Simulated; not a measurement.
# CrAuS2 (R3m): notebook, part 2 of 2

## 3. Single point, PBE, collinear spin, ferromagnetic start

input.yaml reads:

```yaml
crystal:
  lattice:
    - [1.74115, 1.0052534212, 7.1543333333]
    - [-1.74115, 1.0052534212, 7.1543333333]
    - [0.0, -2.0105068424, 7.1543333333]
  atoms:
    - { symbol: Au, position: [0.1673, 0.1673, 0.1673] }
    - { symbol: Cr, position: [0.6667333333, 0.6667333333, 0.6667333333], spin: 3.0 }
    - { symbol: S, position: [0.2747, 0.2747, 0.2747] }
    - { symbol: S, position: [0.0597, 0.0597, 0.0597] }
hamiltonian:
  xc: pbe
  pseudopotentials: { kind: paw }
magnetization:
  spin_polarized: true
  initial_magnetization: 3.0
  spin_locking: { lock_magnetization: hard }
kpoints:
  mp_grid: { grid: [8, 8, 8] }
scf:
  occupations: { method: fermi_dirac, width: 0.05 }
  lower_state_search: "off"
output:
  forces: true
  stress: true
  eigenvalues: true
  write_density: true
  write_potential: true
  elf: true
  volumetric_format: npy
```

Potentials or basis: built-in PAW.

On the command line:

```bash
$ dft run input.yaml --threads 2 --pin off --max-ram 5632MiB --backend cpu --events-out ev --progress --plain --runs-dir out
```

Standard output:

```text
Warning: output.stress: scf.convergence.dr2_threshold = 1e-7 eV (the SCF's general default) is looser than the 4e-10 eV advised for a printed stress (1e-10 eV for each atom of the cell: 4). What an SCF threshold leaves in a stress goes as its square root, and in the free energy as the threshold itself, and one threshold admits the most on a small cell: of the crystals measured, under no hybrid functional and no lock of the moments, on runs that ended without the residual-converged pass, on stresses that held no estimate of that error, the worst erred by over 100 MPa in a component at 1e-7 eV an atom and by under 5 at 1e-10. Set scf.convergence.dr2_threshold to 4e-10 eV or tighter. The threshold is an SCF's pass mark: one that does not reach it within its budget of iterations ends unconverged, or closes short of it on a stop that the run arms, and scf.convergence.dr2_threshold's page says what that costs each kind of run
Warning: RAYON_NUM_THREADS=2 ignored (pool sized by the plan → 2); use --threads N
basis.fft_grid_basis auto: the FFT boxes are laid along the combinations [[1, -1, 0], [0, 1, 0], [0, -1, 1]] of the cell's own vectors, 3.482, 7.431 and 3.482 Å long. The dense box has 24×50×24 points. Along the cell's own vectors, as sized, it would have 50×50×50, 4.34 times as many. Of the 6 symmetry operations that the crystal satisfies within crystal.symmetry.tolerance (time reversal apart; of a slab, those that keep its plane) the dense box along the cell's own vectors carries 6, and the one as laid loses 4 of those. basis.fft_grid_basis: typed keeps the cell's own vectors: state it where this run's energies or levels are differenced outside the engine with another run's, or held beside a run that keeps those vectors. Those combinations have planes normal to reciprocal vector 3, as the cell's own vectors have. Each planar average written beside output.write_density, output.write_potential has a row for each plane of the box: 24. The volumetric files lie along those combinations, not along the cell's own vectors: a cube or XSF file states them, and fields.json those of NumPy files.
Engine: dft, aarch64-unknown-linux-gnu
Pseudopotentials: kind: paw
Pseudopotential: Au, paw, valence charge 19, recommended cutoff 420 eV (normal), Au.paw
Pseudopotential: Cr, paw, valence charge 14, recommended cutoff 420 eV (normal), Cr.paw
Pseudopotential: S, paw, valence charge 6, recommended cutoff 420 eV (normal), S.paw
Functional definition: PBE
  parameter kappa = 0.804
  parameter beta = 0.06672455060314922
  exchange = pbe_x(kappa = kappa, mu = beta*pi^2/3)
  correlation = pbe_c(beta = beta)
Crystal: 4 atoms, lattice volume = 75.133 Å³
Basis set: ecut = 420 eV, 1451 PW (Γ), FFT grids on a1−a2, a2, −a2+a3, exchange–correlation on 48×100×48 points (8 copies of the dense FFT grid, shifted against one another)
Bands: 29, of which v1, the nominal top of the filled ones, is band 23 counted from 1 (22 counted from 0)
Symmetry: 6 space group operations
Space group: R3m (ITA 160), of the structure as read, at distance tolerance 4.2e-5 Å
Magnetic group: BNS 160.65 (UNI 1295), of the structure as read, at distance tolerance 4.2e-5 Å
k-points: 65 of 512 (time reversal used)
Non-local potential: Au, projectors of the file, l = 0: 3, l = 1: 2, l = 2: 2, l = 3: 1
Non-local potential: Cr, projectors of the file, l = 0: 3, l = 1: 2, l = 2: 3, l = 3: 1
Non-local potential: S, projectors of the file, l = 0: 2, l = 1: 2, l = 2: 2
PAW form: soft (Blöchl's): semilocal exchange-correlation on the pseudo side does not see the compensation charge
PAW one-centre angular grid: Au, 590 points (default); XC on 64 Gauss nodes
PAW one-centre angular grid: Cr, 590 points (default); XC on 64 Gauss nodes
PAW one-centre angular grid: S, 110 points (default); XC on 64 Gauss nodes
Initial density: superposition of atomic densities (chi_scale 0.1, normalization cell, long waves kept (reshape's long-wave potential 0.32 eV rms))
Starting moments: Σ|m| = 3 μB on 1 of 4 sites
[... 13 lines left out ...]
SCF iter  10: F=—  HF=-18333.273028 eV  |F-HF|=—  |Δ(HF+E_count)|=   1.26e-3  Δρ=3.49e-4 (↑2.35e-4 ↓3.49e-4)  dr2=3.03e-4  dr2_m=3.94e-6  M=3.000 μB ∫|m|=3.213 μB  β_m=0.97  ethr=2.00e-5  ⟨swp⟩=2.0  Hψ=4407  notcnv=0  defer=116
SCF iter  11: F=—  HF=-18333.273067 eV  |F-HF|=—  |Δ(HF+E_count)|=   3.85e-5  Δρ=5.94e-5 (↑5.94e-5 ↓5.21e-5)  dr2=1.12e-5  dr2_m=2.28e-8  M=3.000 μB ∫|m|=3.211 μB  β_m=0.98  ethr=6.74e-7  ⟨swp⟩=2.1  Hψ=5136  notcnv=0  defer=116
SCF iter  12: F=—  HF=-18333.273063 eV  |F-HF|=—  |Δ(HF+E_count)|=   4.16e-6  Δρ=1.52e-5 (↑1.52e-5 ↓1.41e-5)  dr2=7.83e-7  dr2_m=1.13e-9  M=3.000 μB ∫|m|=3.211 μB  β_m=0.98  ethr=2.48e-8  ⟨swp⟩=2.1  Hψ=4727  notcnv=0  defer=116
SCF iter  13: F=—  HF=-18333.273063 eV  |F-HF|=—  |Δ(HF+E_count)|=   4.91e-7  Δρ=1.51e-5 (↑1.51e-5 ↓5.27e-6)  dr2=2.70e-7  dr2_m=2.14e-8  M=3.000 μB ∫|m|=3.211 μB  β_m=0.85  ethr=1.74e-9  ⟨swp⟩=2.0  Hψ=5952  notcnv=0  defer=116
iter 14 met the thresholds in force, and the SCF goes on: an eigenvalue changes by 1.18 meV, over its tolerance of 0.50 meV (output.eigenvalues, Limitations)
SCF iter  14: F=-18333.273063 eV  HF=-18333.273063 eV  |F-HF|=3.06e-8  |Δ(HF+E_count)|=   1.22e-8  Δρ=5.57e-6 (↑5.57e-6 ↓1.92e-6)  dr2=4.22e-8  dr2_m=2.77e-9  M=3.000 μB ∫|m|=3.211 μB  β_m=0.93  ethr=2.22e-10  ⟨swp⟩=11.9  Hψ=24938  notcnv=0
SCF iter  15: F=-18333.273063 eV  HF=-18333.273063 eV  |F-HF|=4.73e-11  |Δ(HF+E_count)|=  9.79e-10  Δρ=6.13e-7 (↑6.13e-7 ↓3.66e-7)  dr2=7.67e-10  dr2_m=3.67e-11  M=3.000 μB ∫|m|=3.211 μB  ethr=9.37e-11  ⟨swp⟩=5.0  Hψ=19673  notcnv=0
SCF 1 converged in 15 iterations: F = -18333.273063 eV  dr2 = 7.67e-10
SCF converged after 15 iterations
Stability checked in part: among states of this total moment the steps that led to this state did not find it unstable. No probe was made; neither looks for a lower state of another moment (fixed_total_moment; see scf.lower_state_search)
an eigenvalue changed by more than its tolerance at an iteration that met the thresholds in force, so the SCF went on 1 time: the last check found none over its tolerance
Magnetization: 3.0000 μB (24.0000 up, 21.0000 down)
Absolute magnetization: 3.2120 μB (∫|ρ↑−ρ↓|, with the PAW one-centre terms)
Spin contamination: 0.0484 ħ² per cell (⟨S²⟩ above its minimum at these occupations)
Per-site moments (μB) at R_I (Å): [(0.00537821665561799, 0.9508645574955699), (2.609009681441106, 0.9787148709167481), (-0.026377404472865636, 0.9508645574955699), (-0.024907505153682057, 0.9526352549955616)]
Free energy (F): -18333.273063 eV
Harris-Foulkes:  -18333.273063 eV  (|F-HF|=4.73e-11)
Internal energy: -18333.273017 eV  (E = F + TS)
E sigma→0 (E₀):  -18333.273040 eV
Entropy (-TS):   -0.000046 eV (-0.011 meV/atom)
Fermi energy:    10.574211 (↑ 10.786604, ↓ 10.489656) eV
--- Per-component energies (eV) ---
  E_band       = -613.911374
  E_kinetic    = 1162.621656
  E_local      = -4624.787443  (includes V_loc(G=0)·N_el)
  E_nonlocal   = 211.805896
  E_hartree    = 1938.805387
  E_xc         = -561.463174
  E_vxc        = -627.563595  (∫ρ·V_xc dr)
  E_paw        = -12104.510241  (= ΣΔE_a)
  E_vpaw       = -613.599544  (= ΣTr[D̂ρ^β])
  E_aug_tail   = 0.001780  (compensation charges beyond the density's cutoff)
  E_ewald      = -4355.746880
  E_smearing   = -0.000046  (= −TS)
  E_closure    = -0.000000  (closes the sum)
  Σ components = -18333.273063   (vs F -18333.273063, Δ=0.00e0)
--- Forces (eV/Å), atoms counted from 1 ---
  atom   1  Au     0.00000000    -0.00000000    -0.04399099
  atom   2  Cr     0.00000000     0.00000000     0.12882174
  atom   3  S      0.00000000     0.00000000     0.01861571
  atom   4  S      0.00000000    -0.00000000    -0.10344542
  max |Σ_I F_I| component: 1.04e-6 eV/Å
--- Stress (GPa, compression-positive) ---
        2.623328      -0.000000      -0.000000
       -0.000000       2.623328       0.000000
       -0.000000       0.000000       1.566870
  P = ⅓ Tr σ = 2.2712 GPa (22.712 kbar)
--- Band table (eV; the first three rows and the last of 130) ---
  k-point 0 ↑: bands = ["-94.4606", "-62.3742", "-46.2481", "-45.7446", "-45.7446", "-33.7435", "-33.7182", "-33.7182", "-4.2296", "-2.5162", "2.7585", "5.8397", "6.1276", "6.1276", "7.2374", "7.2374", "7.4162", "7.4162", "8.0728", "8.6283", "8.9608", "8.9608", "9.5956", "9.5956", "13.0686", "13.0686", "13.1208", "15.4617", "17.9173"]
  k-point 1 ↑: bands = ["-94.4606", "-62.3739", "-46.2479", "-45.7466", "-45.7452", "-33.7428", "-33.7227", "-33.7193", "-4.0711", "-2.4709", "2.9037", "5.7623", "6.0265", "6.1580", "7.1770", "7.2408", "7.3446", "7.4377", "8.2082", "8.3867", "8.5429", "8.7815", "9.6041", "9.9291", "12.4375", "12.8487", "13.2884", "16.3294", "18.0017"]
  k-point 2 ↑: bands = ["-94.4605", "-62.3731", "-46.2474", "-45.7515", "-45.7465", "-33.7412", "-33.7335", "-33.7219", "-3.6423", "-2.3697", "3.2692", "5.1514", "6.2240", "6.2733", "6.6688", "7.0301", "7.3374", "7.5656", "7.6551", "8.2221", "8.4410", "8.9534", "9.6379", "10.0793", "11.9654", "12.5229", "13.4233", "16.2783", "17.3534"]
  k-point 64 ↓: bands = ["-94.4614", "-59.4907", "-46.2484", "-45.7462", "-45.7462", "-30.9668", "-30.8508", "-30.8508", "-3.9024", "-2.9868", "4.9379", "5.0749", "5.9457", "6.7449", "6.7449", "7.2360", "7.2360", "7.2531", "7.2531", "10.2715", "10.2715", "11.5424", "11.5424", "12.2332", "13.6983", "13.6983", "13.7624", "16.5952", "17.1575"]
```

Wall time 30 s (2 threads of Arm Neoverse V2, shared host); peak memory 0.49 GiB.

Results:

* Free energy: -18333.2731 eV
* Pressure: 2.3 GPa
* Largest force: 0.129 eV/Å
* Net moment: 3.00 μB per cell
* Absolute moment: 3.21 μB per cell
* Site moments: Au +0.01; Cr +2.61; S -0.03, -0.02 μB

Forces in eV/Å, atoms in the order of the input:
```
Au   0.000  0.000 -0.044
Cr   0.000  0.000  0.129
S    0.000  0.000  0.019
S    0.000  0.000 -0.103
```

Caveat: the total moment is fixed, so each spin has its own Fermi level; a cell with one magnetic atom can't hold antiferromagnetic order, which such compounds often take; the thresholds are loose for stress. Spin-orbit coupling is left out, which matters for the levels of Au.
